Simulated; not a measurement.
**Si3Rh5: one candidate structure**

Aim: relax Si3Rh5 from this start, structure listed in a database for this formula (Pbam, No. 55), and see where it ends.

Method: DFT PBE, scalar-relativistic, plane waves, PAW.

## Step 1: The starting structure

It takes space group Pbam (No. 55, orthorhombic). Conventional cell: a = 5.350 Å, b = 10.234 Å, c = 3.870 Å, α = 90.00°, β = 90.00°, γ = 90.00°. Si (site symmetry m) is surrounded by 8 Rh at 2.34 to 2.72 Å. Si (site symmetry 2/m) has 8 Rh at 2.34 to 2.68 Å as nearest neighbours. Rh (site symmetry m) is surrounded by 4 Si at 2.34 to 2.46 Å. Around Rh (site symmetry m) lie 5 Si at 2.34 to 2.72 Å. Rh (site symmetry 2/m) is surrounded by 6 Si at 2.56 to 2.68 Å and 6 Rh at 2.83 to 2.85 Å.

As a file:

```xyz
16
Lattice="5.3504 0.0000 0.0000 0.0000 10.2343 0.0000 0.0000 0.0000 3.8696" Properties=species:S:1:pos:R:3 pbc="T T T"
Si    0.5020    6.7098    1.9348
Si    4.8484    3.5245    1.9348
Si    3.1772    8.6417    1.9348
Si    2.1732    1.5926    1.9348
Si    2.6752    5.1172    0.0000
Si    0.0000    0.0000    0.0000
Rh    1.7842    4.0179    1.9348
Rh    3.5661    6.2164    1.9348
Rh    4.4594    1.0993    1.9348
Rh    0.8910    9.1351    1.9348
Rh    1.8173    7.2907    0.0000
Rh    3.5331    2.9436    0.0000
Rh    4.4925    8.0608    0.0000
Rh    0.8579    2.1735    0.0000
Rh    2.6752    0.0000    0.0000
Rh    0.0000    5.1172    0.0000
```

## Step 2: A first look at the start

The input, input.yaml:

```yaml
crystal:
  lattice:
    - [5.35038801, 0.0, 0.0]
    - [0.0, 10.23432043, 0.0]
    - [0.0, 0.0, 3.86964966]
  atoms:
    - { symbol: Si, position: [0.09382593, 0.65561607, 0.5] }
    - { symbol: Si, position: [0.90617407, 0.34438393, 0.5] }
    - { symbol: Si, position: [0.59382593, 0.84438393, 0.5] }
    - { symbol: Si, position: [0.40617407, 0.15561607, 0.5] }
    - { symbol: Si, position: [0.5, 0.5, 0.0] }
    - { symbol: Si, position: [0.0, 0.0, 0.0] }
    - { symbol: Rh, position: [0.33347879, 0.39259033, 0.5] }
    - { symbol: Rh, position: [0.66652121, 0.60740967, 0.5] }
    - { symbol: Rh, position: [0.83347879, 0.10740967, 0.5] }
    - { symbol: Rh, position: [0.16652121, 0.89259033, 0.5] }
    - { symbol: Rh, position: [0.33966008, 0.7123752, 0.0] }
    - { symbol: Rh, position: [0.66033992, 0.2876248, 0.0] }
    - { symbol: Rh, position: [0.83966008, 0.7876248, 0.0] }
    - { symbol: Rh, position: [0.16033992, 0.2123752, 0.0] }
    - { symbol: Rh, position: [0.5, 0.0, 0.0] }
    - { symbol: Rh, position: [0.0, 0.5, 0.0] }
basis:
  ecutwfc: 420
kpoints:
  mp_grid: { grid: [4, 2, 6] }
hamiltonian:
  xc: pbe
scf:
  occupations: { method: gaussian, width: 0.1 }
  lower_state_search: "off"
output:
  forces: true
  stress: true
  eigenvalues: true
```

The run is started by

```
$ dft run input.yaml --threads 4 --pin off --max-ram 10240MiB --backend cpu --events-out ev --progress --plain --runs-dir out
```

The log of the run, shortened:

```text
Warning: RAYON_NUM_THREADS=4 ignored (pool sized by the plan → 4); use --threads N
[...]
Pseudopotentials: kind: paw
Pseudopotential: Si, paw, valence charge 4, recommended cutoff 420 eV (normal), Si.paw
Pseudopotential: Rh, paw, valence charge 17, recommended cutoff 420 eV (normal), Rh.paw
Functional definition: PBE
[...]
Crystal: 16 atoms, lattice volume = 211.893 Å³
Basis set: ecut = 420 eV, 4167 PW (Γ), exchange–correlation on 72×144×54 points (8 copies of the dense FFT grid, shifted against one another)
Bands: 117, of which v1, the nominal top of the filled ones, is band 97 counted from 1 (96 counted from 0)
Symmetry: 8 space group operations
Space group: Pbam (ITA 55), of the structure as read, at distance tolerance 6.0e-5 Å
[...]
Entropy (-TS):   -0.043743 eV (-2.734 meV/atom)
Fermi energy:    18.943566 eV
[...]
--- Forces (eV/Å), atoms counted from 1 ---
  atom   1  Si     0.06030166    -0.09075407    -0.00000000
  atom   2  Si    -0.06030166     0.09075407     0.00000000
  atom   3  Si     0.06030166     0.09075407    -0.00000000
  atom   4  Si    -0.06030166    -0.09075407     0.00000000
  atom   5  Si     0.00000000    -0.00000000    -0.00000000
  atom   6  Si     0.00000000     0.00000000     0.00000000
  atom   7  Rh     0.03887060     0.01221977     0.00000000
  atom   8  Rh    -0.03887060    -0.01221977    -0.00000000
[...]
--- Stress (GPa, compression-positive) ---
        4.638926      -0.000000       0.000000
       -0.000000       4.724070       0.000000
        0.000000       0.000000       4.870043
  P = ⅓ Tr σ = 4.7443 GPa (47.443 kbar)
--- Band table (eV; the first three rows and the last of 24) ---
[...]
```

Run time: 12 s. Hardware: 4 threads of Intel Xeon Platinum 8488C (Sapphire Rapids), shared host; peak memory 1.1 GiB.

The probe gives pressure 4.7 GPa, largest force 0.13 eV/Å, gap on this mesh none (metal). With stress or forces this large, a rough relaxation on a coarse mesh goes ahead of the careful one.

(Part 1 of 3 ends here.)
